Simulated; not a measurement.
**RbCaBr3 (Pm-3m): convergence test of the plane-wave cutoff, by script**

How high a cutoff does RbCaBr3 (Pm-3m) need? Wanted for RbCaBr3 (Pm-3m): a convergence test of the plane-wave cutoff.

All numbers are computed with an electronic-structure code through its Python package. Level of theory: DFT PBE, plane waves, PAW.

## 1. Starting point

Symmetry: Pm-3m, No. 221, cubic system. The conventional cell has a = 5.737 Å, b = 5.737 Å, c = 5.737 Å, α = 90.00°, β = 90.00°, γ = 90.00°. Rb (site symmetry m-3m) is surrounded by 12 Br at 4.06 Å. Ca (site symmetry m-3m) has 6 Br at 2.87 Å as nearest neighbours. Br (site symmetry 4/mmm) has 2 Ca at 2.87 Å and 4 Rb at 4.06 Å as nearest neighbours.

No structure file is read: the coordinates are typed or built in the script.

## 2. Script

Contents of ecut_rbcabr3.py:

```python
"""Convergence of RbCaBr3 with the plane-wave cutoff."""

import csv
import warnings

import dft as az
from ase import Atoms

config = {
    "xc": "pbe",
    "k_length": 17,
    "occupations": "fermi_dirac",
    "smearing_width": 0.05,
}


def main() -> None:
    warnings.simplefilter("ignore", az.DeckWarning)

    atoms = Atoms(
        ["Rb", "Ca", "Br", "Br", "Br"],
        scaled_positions=[
            (0.5, 0.5, 0.5),
            (0.0, 0.0, 0.0),
            (0.5, 0.0, 0.0),
            (0.0, 0.5, 0.0),
            (0.0, 0.0, 0.5),
        ],
        cell=[
            (5.73669, 0.0, 0.0),
            (0.0, 5.73669, 0.0),
            (0.0, 0.0, 5.73669),
        ],
        pbc=True,
    )
    xtal = az.Crystal.from_ase(atoms)

    setup = (
        xtal.calculation()
        .functional(config["xc"])
        .kpoints(length=config["k_length"])
        .occupations(config["occupations"], width=config["smearing_width"])
    )

    rows = []
    for value in [250, 350, 450, 550, 650, 750]:
        r = setup.basis(value).run(threads=1, backend="cpu").report
        rows.append((value, r["free_energy_ev"] / len(r["lattice"]["sites"]), r["n_iterations"], r["n_pw"]))

    with open("ecut.csv", "w", newline="") as handle:
        writer = csv.writer(handle)
        writer.writerow(["cutoff (eV)", "F/atom (eV)", "iterations", "plane waves"])
        writer.writerows([round(v, 5) if isinstance(v, float) else v for v in row] for row in rows)

    # the last row is the reference
    for row in rows[:-1]:
        shift = 1000 * (row[1] - rows[-1][1])
        print(f"{row[0]}: {shift:+.2f} meV/atom" + ("  (within 1 meV)" if abs(shift) < 1 else ""))


if __name__ == "__main__":
    main()
```

## 3. The input behind the calls

The engine receives this input (first run):

```yaml
crystal:
  lattice:
    - [5.73669, 0.0, 0.0]
    - [0.0, 5.73669, 0.0]
    - [0.0, 0.0, 5.73669]
  atoms:
    - { symbol: Rb, position: [0.5, 0.5, 0.5] }
    - { symbol: Ca, position: [0.0, 0.0, 0.0] }
    - { symbol: Br, position: [0.5, 0.0, 0.0] }
    - { symbol: Br, position: [0.0, 0.5, 0.0] }
    - { symbol: Br, position: [0.0, 0.0, 0.5] }
basis:
  ecutwfc: 250.0
kpoints:
  mp_grid:
    grid: [3, 3, 3]
hamiltonian:
  xc: pbe
scf:
  occupations:
    method: fermi_dirac
    width: 0.05
```

## 4. Launch

Run with:

```sh
$ python ecut_rbcabr3.py
```

What it wrote:

```text
250: +140.47 meV/atom
350: +1.21 meV/atom
450: +0.31 meV/atom  (within 1 meV)
550: +0.01 meV/atom  (within 1 meV)
650: +0.01 meV/atom  (within 1 meV)
```

Run time: 6.7 s. Hardware: 1 thread of Intel Xeon Platinum 8488C (Sapphire Rapids), shared host; peak memory 0.57 GiB.

ecut.csv, as written:

```csv
cutoff (eV),F/atom (eV),iterations,plane waves
250,-2688.55519,6,1743
350,-2688.69445,6,2801
450,-2688.69535,6,4067
550,-2688.69565,6,5497
650,-2688.69565,6,7123
750,-2688.69566,6,8829
```

## 5. What changed from run to run

The engine's inputs for some of the other runs:

Run 2, against run 1:

```diff
@@ -13 +13 @@
-  ecutwfc: 250.0
+  ecutwfc: 350.0
```

Run 5, against run 1:

```diff
@@ -13 +13 @@
-  ecutwfc: 250.0
+  ecutwfc: 650.0
```

Run 6, against run 1:

```diff
@@ -13 +13 @@
-  ecutwfc: 250.0
+  ecutwfc: 750.0
```

Lines on the test bed's own set-up are left out of the output.

## 6. What each run gave

The 6 runs, in the order started:

| run | cutoff (eV) | energy from run 6 (meV/atom) | SCF cycles | CPU time (s) |
| --- | --- | --- | --- | --- |
| 1 | 250 | 140.47 | 6 | 0.46 |
| 2 | 350 | 1.21 | 6 | 0.56 |
| 3 | 450 | 0.31 | 6 | 0.77 |
| 4 | 550 | 0.01 | 6 | 0.99 |
| 5 | 650 | 0.01 | 6 | 1.2 |
| 6 | 750 | 0.00 | 6 | 1.7 |

## 7. Results

| quantity | value |
| --- | --- |
| runs compared | 6 |
| last run but one, from the last | +0.01 meV/atom |
| within 5 meV/atom of the last run from | 350 |

What this shows: Runs 1, 2: each has a cutoff under the recommended one, so what rests on them isn't a property of the system. From 450 eV on it stays within 1 meV an atom of the value at 750 eV; the first row (250 eV) is off by 140.5 meV and the last but one by 0.01 meV. The energy falls steadily, as expected when plane waves are added. What to keep in mind:
- This cell is a computed structure, which may not be the phase found in nature.
- Shifts are counted from the last row, which is itself no proven limit.
